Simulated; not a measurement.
# ZrCd: ab initio molecular dynamics

Aim: for ZrCd, run short molecular dynamics at set temperatures.

Program: an electronic-structure code. Level of theory: DFT PBEsol, scalar-relativistic, plane waves, PAW. These are calculated values, not measurements.

2 further runs of the same task are left out: 2 set aside as unsound or not needed.

### Step 1. Starting point

It takes space group P4/nmm (No. 129, tetragonal). Conventional cell: a = 3.082 Å, b = 3.082 Å, c = 8.862 Å, α = 90.00°, β = 90.00°, γ = 90.00°. Around Zr (site symmetry 4mm) lie 8 Zr at 3.08 to 3.15 Å and 4 Cd at 3.13 Å. Around Cd (site symmetry 4mm) lie 8 Cd at 3.02 to 3.08 Å and 4 Zr at 3.13 Å.

Structure file:

```xyz
20
Lattice="-3.0816 6.1632 0.0000 -6.1632 -3.0816 0.0000 0.0000 0.0000 8.8620" Properties=species:S:1:pos:R:3 pbc="T T T"
Zr   -3.0816    1.5408    7.7263
Zr   -3.0816    4.6224    7.7263
Zr   -6.1632   -1.5408    7.7263
Zr   -6.1632    1.5408    7.7263
Zr   -6.1632    4.6224    7.7263
Zr   -4.6224    3.0816    1.1357
Zr   -1.5408    0.0000    1.1357
Zr   -1.5408    3.0816    1.1357
Zr   -7.7040    3.0816    1.1357
Zr   -4.6224    0.0000    1.1357
Cd   -3.0816    1.5408    3.3856
Cd   -3.0816    4.6224    3.3856
Cd   -6.1632   -1.5408    3.3856
Cd   -6.1632    1.5408    3.3856
Cd   -6.1632    4.6224    3.3856
Cd   -4.6224    0.0000    5.4764
Cd   -4.6224    3.0816    5.4764
Cd   -1.5408    0.0000    5.4764
Cd   -1.5408    3.0816    5.4764
Cd   -7.7040    3.0816    5.4764
```

It goes back to an entry of the Materials Project, which need not be the stable form.

It is built from the cell relaxed beforehand with the same method (21.04 Å³/atom).

### Step 2. The perfect supercell on the trajectory's mesh

input.yaml

```yaml
crystal:
  lattice:
    - [-3.0816090511, 6.1632181022, 0.0]
    - [-6.1632181022, -3.0816090511, 0.0]
    - [0.0, 0.0, 8.8620364424]
  atoms:
    - { symbol: Zr, position: [0.4, 0.3, 0.8718466173] }
    - { symbol: Zr, position: [0.8, 0.1, 0.8718466173] }
    - { symbol: Zr, position: [0.2, 0.9, 0.8718466173] }
    - { symbol: Zr, position: [0.6, 0.7, 0.8718466173] }
    - { symbol: Zr, position: [1.0, 0.5, 0.8718466173] }
    - { symbol: Zr, position: [0.7, 0.4, 0.1281533827] }
    - { symbol: Zr, position: [0.1, 0.2, 0.1281533827] }
    - { symbol: Zr, position: [0.5, 0.0, 0.1281533827] }
    - { symbol: Zr, position: [0.9, 0.8, 0.1281533827] }
    - { symbol: Zr, position: [0.3, 0.6, 0.1281533827] }
    - { symbol: Cd, position: [0.4, 0.3, 0.3820392325] }
    - { symbol: Cd, position: [0.8, 0.1, 0.3820392325] }
    - { symbol: Cd, position: [0.2, 0.9, 0.3820392325] }
    - { symbol: Cd, position: [0.6, 0.7, 0.3820392325] }
    - { symbol: Cd, position: [1.0, 0.5, 0.3820392325] }
    - { symbol: Cd, position: [0.3, 0.6, 0.6179607675] }
    - { symbol: Cd, position: [0.7, 0.4, 0.6179607675] }
    - { symbol: Cd, position: [0.1, 0.2, 0.6179607675] }
    - { symbol: Cd, position: [0.5, 0.0, 0.6179607675] }
    - { symbol: Cd, position: [0.9, 0.8, 0.6179607675] }
  symmetry: { detect: false }
basis:
  ecutwfc: 420
kpoints:
  mp_grid: { grid: [4, 4, 2], shift: [0.5, 0.5, 0.5] }
hamiltonian:
  xc: pbesol
scf:
  occupations: { method: gaussian, width: 0.1 }
output:
  forces: true
  stress: true
  eigenvalues: true
```

The run is started by

```sh
dft run input.yaml --threads 4 --pin off --max-ram 9216MiB --backend cpu --events-out ev --progress --plain --runs-dir out
```

The log of the run, cut to the lines that bear on the results:

```text
Warning: RAYON_NUM_THREADS=4 ignored (pool sized by the plan → 4); use --threads N
[...]
Pseudopotentials: kind: paw
Pseudopotential: Zr, paw, valence charge 12, recommended cutoff 420 eV (normal), Zr.paw
Pseudopotential: Cd, paw, valence charge 20, recommended cutoff 420 eV (normal), Cd.paw
Functional definition: PBEsol
[...]
Crystal: 20 atoms, lattice volume = 420.783 Å³
Basis set: ecut = 420 eV, 8273 PW (Γ), exchange–correlation on 96×96×120 points (8 copies of the dense FFT grid, shifted against one another)
Bands: 192, of which v1, the nominal top of the filled ones, is band 160 counted from 1 (159 counted from 0)
Symmetry: 1 space group operations
k-points: 16 of 32 (time reversal used)
[...]
Entropy (-TS):   -0.071456 eV (-3.573 meV/atom)
Fermi energy:    15.110454 eV
[...]
--- Forces (eV/Å), atoms counted from 1 ---
  atom   1  Zr     0.00000018    -0.00000041     0.05095137
  atom   2  Zr    -0.00000054    -0.00000021     0.05095128
  atom   3  Zr     0.00000058    -0.00000004     0.05095150
  atom   4  Zr    -0.00000023     0.00000083     0.05095135
  atom   5  Zr     0.00000003    -0.00000017     0.05095036
  atom   6  Zr     0.00000021     0.00000033    -0.05095046
  atom   7  Zr    -0.00000024     0.00000039    -0.05095047
  atom   8  Zr     0.00000001     0.00000010    -0.05094959
[...]
--- Stress (GPa, compression-positive) ---
        0.065710      -0.000000       0.000000
       -0.000000       0.065710       0.000000
        0.000000       0.000000      -0.133170
  P = ⅓ Tr σ = -0.0006 GPa (-0.006 kbar)
--- Band table (eV; the first three rows and the last of 16) ---
[...]
```

It took 17 s on 4 threads of Intel Xeon Platinum 8488C (Sapphire Rapids), shared host; peak memory 2.3 GiB.

### Step 3. The perfect supercell under the smearing of the next run

Changes to input.yaml since step 2:

```diff
@@ -26,3 +26,2 @@
     - { symbol: Cd, position: [0.9, 0.8, 0.6179607675] }
-  symmetry: { detect: false }
 basis:
@@ -34,3 +33,3 @@
 scf:
-  occupations: { method: gaussian, width: 0.1 }
+  occupations: { method: fermi_dirac, width: 0.05 }
 output:
```

The run is started by

```sh
dft run input.yaml --threads 4 --pin off --max-ram 9216MiB --backend cpu --events-out ev --progress --plain --runs-dir out
```

The log of the run, cut to the lines that bear on the results:

```text
[...]
SCF converged after 7 iterations
Free energy (F): -123129.904810 eV
[...]
E sigma→0 (E₀):  -123129.846164 eV
Entropy (-TS):   -0.117293 eV (-5.865 meV/atom)
Fermi energy:    15.116976 eV
[...]
--- Forces (eV/Å), atoms counted from 1 ---
  atom   1  Zr     0.00000000    -0.00000000     0.03889517
  atom   2  Zr     0.00000000    -0.00000000     0.03889517
[...]
  atom   5  Zr     0.00000000    -0.00000000     0.03889517
  atom   6  Zr     0.00000000    -0.00000000    -0.03889517
  atom   7  Zr     0.00000000    -0.00000000    -0.03889517
  atom   8  Zr    -0.00000000    -0.00000000    -0.03889517
[...]
--- Stress (GPa, compression-positive) ---
        0.082595       0.000000       0.000000
       -0.000000       0.082595       0.000000
        0.000000      -0.000000      -0.129113
  P = ⅓ Tr σ = 0.0120 GPa (0.120 kbar)
--- Band table (eV) ---
[...]
```

It took 2.8 s on 4 threads of Intel Xeon Platinum 8488C (Sapphire Rapids), shared host; peak memory 1.6 GiB.

### Step 4. Dynamics at 300 K

29 steps of 3 fs with a Langevin thermostat, velocities drawn for 300 K, at 1.00 times the reference volume.

Changes to input.yaml since step 3:

```diff
@@ -34,2 +34,4 @@
   occupations: { method: fermi_dirac, width: 0.05 }
+  lower_state_search: "off"
+  convergence: { dr2_threshold: 1.0e-07 }
 output:
@@ -37,2 +39,9 @@
   stress: true
-  eigenvalues: true
+md:
+  timestep: 3.0
+  n_steps: 29
+  ensemble: nvt_langevin
+  temperature: 300.0
+  initial_velocities: maxwell_boltzmann
+  seed: 12330
+  friction: 0.02
```

The run is started by

```sh
dft run input.yaml --threads 4 --pin off --max-ram 9216MiB --backend cpu --events-out ev --progress --plain --runs-dir out
```

The log of the run, cut to the lines that bear on the results:

```text
Warning: md: disabling space-group detection — thermal motion breaks the input geometry's symmetry, so no spatial operation reduces the k-mesh or symmetrises the density; time reversal is kept, so that k and −k are solved as one point where they differ and the mesh holds both, and exact [...]
Warning: output.stress: scf.convergence.dr2_threshold = 1e-7 eV (the SCF's general default) is looser than the 2e-9 eV advised for a printed stress (1e-10 eV for each atom of the cell: 20). What an SCF threshold leaves in a stress goes as its square root, and in the free energy as the [...]
Warning: RAYON_NUM_THREADS=4 ignored (pool sized by the plan → 4); use --threads N
[...]
Pseudopotentials: kind: paw
[...]
--- Forces (eV/Å), atoms counted from 1 ---
  atom   1  Zr     0.33310376    -0.11867841    -0.03433308
  atom   2  Zr    -0.16374402    -0.46871633    -0.12090795
  atom   3  Zr     0.42657365     0.35734381     0.31817006
  atom   4  Zr     0.03217307    -0.20612456     0.73593398
  atom   5  Zr     0.09818336    -0.33505950    -0.06571360
  atom   6  Zr     0.58124746    -0.40614939    -0.57522270
  atom   7  Zr    -0.37892283     0.23958344     0.44191955
  atom   8  Zr     0.20111756     0.31013267    -0.98519903
[...]
--- Stress (GPa, compression-positive) ---
        0.476186      -0.009745       0.068457
       -0.009745       0.758871      -0.018039
        0.068457      -0.018039       0.343378
  P = ⅓ Tr σ = 0.5261 GPa (5.261 kbar)
--- MD trajectory: 29 steps, t = 0.0 → 87.0 fs ---
  final state: T = 257.9 K   F+E_penalty+E_count = -123129.26146690 eV   E_kin = 0.666849 eV
```

Run time: 7.8 min. Hardware: 4 threads of Intel Xeon Platinum 8488C (Sapphire Rapids), shared host; peak memory 2.9 GiB.

### Step 5. The trajectory in numbers

Step by step (energy changes from step 0; pressure with its kinetic part):

| time (fs) | T (K) | potential (meV/atom) | pressure (GPa) |
| --- | --- | --- | --- |
| 0.0 | 285 | 0.0 | 0.2 |
| 3.0 | 301 | 0.2 | 0.2 |
| 6.0 | 314 | 0.9 | 0.2 |
| 9.0 | 264 | 1.9 | 0.2 |
| 12.0 | 249 | 3.2 | 0.2 |
| 15.0 | 243 | 4.7 | 0.2 |
| 18.0 | 245 | 6.2 | 0.3 |
| 21.0 | 213 | 7.8 | 0.3 |
| 24.0 | 210 | 9.3 | 0.3 |
| 27.0 | 183 | 10.6 | 0.3 |
| 30.0 | 175 | 11.5 | 0.3 |
| 33.0 | 190 | 12.5 | 0.3 |
| 36.0 | 225 | 13.4 | 0.3 |
| 39.0 | 198 | 14.4 | 0.3 |
| 42.0 | 194 | 15.5 | 0.3 |
| 45.0 | 203 | 16.5 | 0.3 |
| 48.0 | 187 | 17.5 | 0.3 |
| 51.0 | 215 | 18.3 | 0.4 |
| 54.0 | 229 | 19.2 | 0.4 |
| 57.0 | 258 | 20.3 | 0.5 |
| 60.0 | 255 | 21.4 | 0.5 |
| 63.0 | 256 | 22.4 | 0.5 |
| 66.0 | 228 | 23.4 | 0.5 |
| 69.0 | 256 | 24.6 | 0.6 |
| 72.0 | 262 | 25.8 | 0.6 |
| 75.0 | 215 | 27.0 | 0.6 |
| 78.0 | 224 | 28.3 | 0.6 |
| 81.0 | 223 | 29.6 | 0.6 |
| 84.0 | 232 | 31.0 | 0.7 |
| 87.0 | 258 | 32.2 | 0.7 |

Frames as positions (Å) and forces (eV/Å):

```xyz
20
Lattice="-3.082 6.163 0.000 -6.163 -3.082 0.000 0.000 0.000 8.862" Properties=species:S:1:pos:R:3:forces:R:3 pbc="T T T" time_fs=57.0 T_K=258
Zr   -3.106    1.556    7.716   -0.008    0.098    0.202
Zr   -3.031    4.697    7.797   -0.211   -0.520   -0.373
Zr   -6.226   -1.568    7.700    0.421    0.528    0.289
Zr   -6.144    1.677    7.610   -0.071   -0.580    0.649
Zr   -6.187    4.677    7.709    0.139   -0.178    0.072
Zr   -4.668    3.115    1.195    0.266   -0.409   -0.701
Zr   -1.550   -0.010    1.107   -0.223    0.065    0.202
Zr   -1.601    3.041    1.215    0.187    0.108   -0.733
Zr   -7.733    3.077    1.175    0.136   -0.031   -0.459
Zr   -4.668   -0.032    1.112    0.041    0.317   -0.120
Cd   -3.163    1.424    3.420    0.279    0.228   -0.252
Cd   -3.057    4.532    3.338   -0.134    0.322    0.266
Cd   -6.176   -1.499    3.306   -0.062   -0.177    0.409
Cd   -6.194    1.547    3.395    0.073   -0.130    0.085
Cd   -6.149    4.536    3.321   -0.091    0.431    0.398
Cd   -4.576    0.033    5.461   -0.230   -0.205    0.091
Cd   -4.500    3.148    5.461   -0.329    0.021    0.077
Cd   -1.475    0.008    5.464   -0.212   -0.075   -0.094
Cd   -1.496    3.063    5.529   -0.084    0.133   -0.257
Cd   -7.750    3.110    5.380    0.114    0.055    0.248
20
Lattice="-3.082 6.163 0.000 -6.163 -3.082 0.000 0.000 0.000 8.862" Properties=species:S:1:pos:R:3:forces:R:3 pbc="T T T" time_fs=87.0 T_K=258
Zr   -3.187    1.587    7.722    0.333   -0.119   -0.034
Zr   -3.035    4.684    7.750   -0.164   -0.469   -0.121
Zr   -6.263   -1.569    7.687    0.427    0.357    0.318
Zr   -6.176    1.616    7.578    0.032   -0.206    0.736
Zr   -6.203    4.687    7.707    0.098   -0.335   -0.066
Zr   -4.744    3.100    1.166    0.581   -0.406   -0.575
Zr   -1.547   -0.062    1.068   -0.379    0.240    0.442
Zr   -1.664    2.976    1.226    0.201    0.310   -0.985
Zr   -7.715    3.070    1.158   -0.202   -0.087   -0.465
Zr   -4.709   -0.013    1.077    0.194    0.105    0.041
Cd   -3.211    1.384    3.477    0.518    0.144   -0.567
Cd   -3.061    4.494    3.301   -0.100    0.496    0.264
Cd   -6.234   -1.468    3.261    0.098   -0.475    0.575
Cd   -6.175    1.527    3.398   -0.137   -0.132   -0.019
Cd   -6.170    4.485    3.336   -0.124    0.663    0.244
Cd   -4.601   -0.028    5.451   -0.185   -0.148    0.174
Cd   -4.466    3.144    5.388   -0.501   -0.077    0.457
Cd   -1.461   -0.069    5.478   -0.305    0.254   -0.234
Cd   -1.458    3.101    5.524   -0.356   -0.159   -0.376
Cd   -7.735    3.111    5.372   -0.030    0.044    0.190
```

Pair distribution functions g(r) over the second half, up to half the cell's height:

| r (Å) | Cd-Cd | Cd-Zr | Zr-Zr |
| --- | --- | --- | --- |
| 2.65 | 0.0 | 0.0 | 0.0 |
| 2.75 | 0.1 | 0.0 | 0.0 |
| 2.85 | 1.3 | 0.0 | 0.0 |
| 2.95 | 5.5 | 1.1 | 1.3 |
| 3.05 | 14.1 | 4.1 | 9.8 |
| 3.15 | 6.6 | 7.3 | 10.9 |
| 3.25 | 1.1 | 1.3 | 4.7 |
| 3.35 | 0.0 | 0.0 | 0.1 |

### Step 6. The last frame on a finer mesh

input.yaml

```yaml
crystal:
  lattice:
    - [-3.0816090511, 6.1632181022, 0.0]
    - [-6.1632181022, -3.0816090511, 0.0]
    - [0.0, 0.0, 8.8620364424]
  atoms:
    - { symbol: Zr, position: [0.4128560965, 0.3107224723, 0.871321445] }
    - { symbol: Zr, position: [0.8050133118, 0.0899318269, 0.8745039474] }
    - { symbol: Zr, position: [0.2027357368, 0.9147462018, 0.8674626536] }
    - { symbol: Zr, position: [0.610628924, 0.6967345467, 0.8551521052] }
    - { symbol: Zr, position: [0.0108750018, 0.5009506782, 0.8696401801] }
    - { symbol: Zr, position: [0.710220437, 0.4146100433, 0.1315642257] }
    - { symbol: Zr, position: [0.0924362427, 0.2048520127, 0.1204593508] }
    - { symbol: Zr, position: [0.4942313471, 0.0228746312, 0.1383588832] }
    - { symbol: Zr, position: [0.8991681099, 0.802204516, 0.1306743234] }
    - { symbol: Zr, position: [0.3039189971, 0.6120502199, 0.1215347919] }
    - { symbol: Cd, position: [0.3880509333, 0.3268956925, 0.3923117286] }
    - { symbol: Cd, position: [0.7820116319, 0.1057284721, 0.3725406818] }
    - { symbol: Cd, position: [0.2140443109, 0.9044782097, 0.3680162762] }
    - { symbol: Cd, position: [0.5989819723, 0.7023643802, 0.3834420597] }
    - { symbol: Cd, position: [0.9826332747, 0.5097687866, 0.3764641288] }
    - { symbol: Cd, position: [0.2949231336, 0.5990357615, 0.6150524497] }
    - { symbol: Cd, position: [0.6979480655, 0.3756741279, 0.607930859] }
    - { symbol: Cd, position: [0.0858984927, 0.1940766817, 0.6181225263] }
    - { symbol: Cd, position: [0.4970946299, 0.9880232794, 0.6233300114] }
    - { symbol: Cd, position: [0.905855732, 0.8020983854, 0.6062339099] }
basis:
  ecutwfc: 420
kpoints:
  mp_grid: { grid: [6, 6, 4] }
hamiltonian:
  xc: pbesol
scf:
  occupations: { method: fermi_dirac, width: 0.05 }
output:
  forces: true
  stress: true
  eigenvalues: true
  populations: true
  write_density: true
  write_potential: true
  elf: true
  volumetric_format: npy
```

The run is started by

```sh
dft run input.yaml --threads 4 --pin off --max-ram 9216MiB --backend cpu --events-out ev --progress --plain --runs-dir out
```

The log of the run, cut to the lines that bear on the results:

```text
Warning: RAYON_NUM_THREADS=4 ignored (pool sized by the plan → 4); use --threads N
[...]
Pseudopotentials: kind: paw
Pseudopotential: Zr, paw, valence charge 12, recommended cutoff 420 eV (normal), Zr.paw
Pseudopotential: Cd, paw, valence charge 20, recommended cutoff 420 eV (normal), Cd.paw
Functional definition: PBEsol
[...]
Crystal: 20 atoms, lattice volume = 420.783 Å³
[...]
     0     Zr     12.2126
     1     Zr     12.2273
     2     Zr     12.2249
     3     Zr     12.2355
     4     Zr     12.2042
     5     Zr     12.2522
     6     Zr     12.2124
     7     Zr     12.2570
     8     Zr     12.2375
     9     Zr     12.1999
    10     Cd     19.2414
    11     Cd     19.2162
    12     Cd     19.2106
    13     Cd     19.2115
    14     Cd     19.2121
    15     Cd     19.2207
    16     Cd     19.2349
    17     Cd     19.2274
    18     Cd     19.2105
    19     Cd     19.2302
  spilling = 0.017253 (of n_electrons = 320.000000)
```

Wall time 2.3 min (4 threads of Intel Xeon Platinum 8488C (Sapphire Rapids), shared host); peak memory 4.5 GiB.

Per atom:

| atom | Löwdin electrons |
| --- | --- |
| Zr1 | 12.21 |
| Zr2 | 12.23 |
| Zr3 | 12.23 |
| Zr4 | 12.24 |
| Zr5 | 12.20 |
| Zr6 | 12.25 |
| Zr7 | 12.21 |
| Zr8 | 12.26 |
| Zr9 | 12.24 |
| Zr10 | 12.20 |
| Cd11 | 19.24 |
| Cd12 | 19.22 |
| Cd13 | 19.21 |
| Cd14 | 19.21 |
| Cd15 | 19.21 |
| Cd16 | 19.22 |
| Cd17 | 19.23 |
| Cd18 | 19.23 |
| Cd19 | 19.21 |
| Cd20 | 19.23 |

The Löwdin counts miss 5.52 of the 320 electrons, which the atomic orbitals do not span, so they are no charges.

Density in a lattice plane of the grid's cell (edges 6.89 and 8.86 Å, at 0.090 of the third edge), which holds Zr and Cd.

Values in e/Å³, 12 rows by 10 columns:
```
 0.22  0.20  0.24  0.22  0.18  0.16  0.18  1.44  4.00  1.83
 0.19  0.18  0.23  0.19  0.16  0.14  0.16  1.48  3.90  1.88
 0.20  0.23  0.18  0.15  0.19  0.23  0.18  0.19  0.35  0.22
 0.57  1.50  0.34  0.16  0.51  1.87  0.45  0.13  0.09  0.15
 0.68  2.06  0.37  0.15  0.51  2.02  0.46  0.13  0.10  0.14
 0.17  0.22  0.15  0.12  0.15  0.20  0.16  0.23  0.35  0.18
 0.12  0.12  0.18  0.16  0.12  0.10  0.19  3.63 12.20  1.08
 0.13  0.13  0.20  0.18  0.13  0.11  0.22  4.14 13.95  1.22
 0.14  0.17  0.17  0.16  0.22  0.37  0.23  0.32  0.46  0.22
 0.39  0.98  0.31  0.19  1.29  3.45  0.93  0.16  0.15  0.15
 0.47  1.13  0.36  0.22  0.83  2.39  0.61  0.16  0.15  0.18
 0.23  0.24  0.21  0.21  0.20  0.21  0.19  0.21  0.34  0.25
```
Columns run along the first of these edges and rows up along the second, over one cell in 10 and 12 even steps from the bottom left corner. Atoms in the plane (fractional): Zr at (0.81, 0.87), Cd at (0.78, 0.37).

ELF in the same plane.

Ten even steps from '0' (0.10) to '9' (0.81):
```
453135654453169951
141012333441395593
020000112330494493
131001123331179971
332222333232101101
122123322211200012
233212113431111121
244211113431111111
122111111211111111
111112210011111111
111111111111134311
111111111111369731
111111222121369731
212223320012234422
100123201111221122
022012138972134431
267311169994036630
267312159983047641
122126413531233442
321147731012100002
```
Columns run along the first of these edges and rows up along the second, over one cell in 18 and 20 even steps from the bottom left corner. Atoms in the plane (fractional): Zr at (0.81, 0.87), Cd at (0.78, 0.37).

Both are smooth fields of the valence electrons: close to the nuclei they are not physical.

Maxima of ELF outside the ion cores: 0.74 between the atoms, 1.9 Å from Zr.

Against the trajectory's mesh the free energy moves by -3.3 meV/atom and the forces by up to 0.041 eV/Å.

### Step 7. The perfect supercell under the smearing of the next run

input.yaml

```yaml
crystal:
  lattice:
    - [-3.0816090511, 6.1632181022, 0.0]
    - [-6.1632181022, -3.0816090511, 0.0]
    - [0.0, 0.0, 8.8620364424]
  atoms:
    - { symbol: Zr, position: [0.4, 0.3, 0.8718466173] }
    - { symbol: Zr, position: [0.8, 0.1, 0.8718466173] }
    - { symbol: Zr, position: [0.2, 0.9, 0.8718466173] }
    - { symbol: Zr, position: [0.6, 0.7, 0.8718466173] }
    - { symbol: Zr, position: [1.0, 0.5, 0.8718466173] }
    - { symbol: Zr, position: [0.7, 0.4, 0.1281533827] }
    - { symbol: Zr, position: [0.1, 0.2, 0.1281533827] }
    - { symbol: Zr, position: [0.5, 0.0, 0.1281533827] }
    - { symbol: Zr, position: [0.9, 0.8, 0.1281533827] }
    - { symbol: Zr, position: [0.3, 0.6, 0.1281533827] }
    - { symbol: Cd, position: [0.4, 0.3, 0.3820392325] }
    - { symbol: Cd, position: [0.8, 0.1, 0.3820392325] }
    - { symbol: Cd, position: [0.2, 0.9, 0.3820392325] }
    - { symbol: Cd, position: [0.6, 0.7, 0.3820392325] }
    - { symbol: Cd, position: [1.0, 0.5, 0.3820392325] }
    - { symbol: Cd, position: [0.3, 0.6, 0.6179607675] }
    - { symbol: Cd, position: [0.7, 0.4, 0.6179607675] }
    - { symbol: Cd, position: [0.1, 0.2, 0.6179607675] }
    - { symbol: Cd, position: [0.5, 0.0, 0.6179607675] }
    - { symbol: Cd, position: [0.9, 0.8, 0.6179607675] }
basis:
  ecutwfc: 420
kpoints:
  mp_grid: { grid: [4, 4, 2], shift: [0.5, 0.5, 0.5] }
hamiltonian:
  xc: pbesol
scf:
  occupations: { method: fermi_dirac, width: 0.0776 }
output:
  forces: true
  stress: true
  eigenvalues: true
```

The run is started by

```sh
dft run input.yaml --threads 4 --pin off --max-ram 9216MiB --backend cpu --events-out ev --progress --plain --runs-dir out
```

The log of the run, cut to the lines that bear on the results:

```text
[...]
SCF converged after 7 iterations
Free energy (F): -123129.986609 eV
[...]
E sigma→0 (E₀):  -123129.847628 eV
Entropy (-TS):   -0.277963 eV (-13.898 meV/atom)
Fermi energy:    15.132563 eV
[...]
--- Forces (eV/Å), atoms counted from 1 ---
  atom   1  Zr     0.00000000     0.00000000     0.00798194
  atom   2  Zr     0.00000000    -0.00000000     0.00798194
[...]
  atom   5  Zr     0.00000000     0.00000000     0.00798194
  atom   6  Zr    -0.00000000    -0.00000000    -0.00798194
  atom   7  Zr     0.00000000     0.00000000    -0.00798194
  atom   8  Zr    -0.00000000    -0.00000000    -0.00798194
[...]
--- Stress (GPa, compression-positive) ---
        0.136039       0.000000       0.000000
       -0.000000       0.136039      -0.000000
        0.000000       0.000000      -0.104192
  P = ⅓ Tr σ = 0.0560 GPa (0.560 kbar)
--- Band table (eV) ---
[...]
```

Wall time 2.9 s (4 threads of Intel Xeon Platinum 8488C (Sapphire Rapids), shared host); peak memory 1.6 GiB.

[end of part 1 of 3]
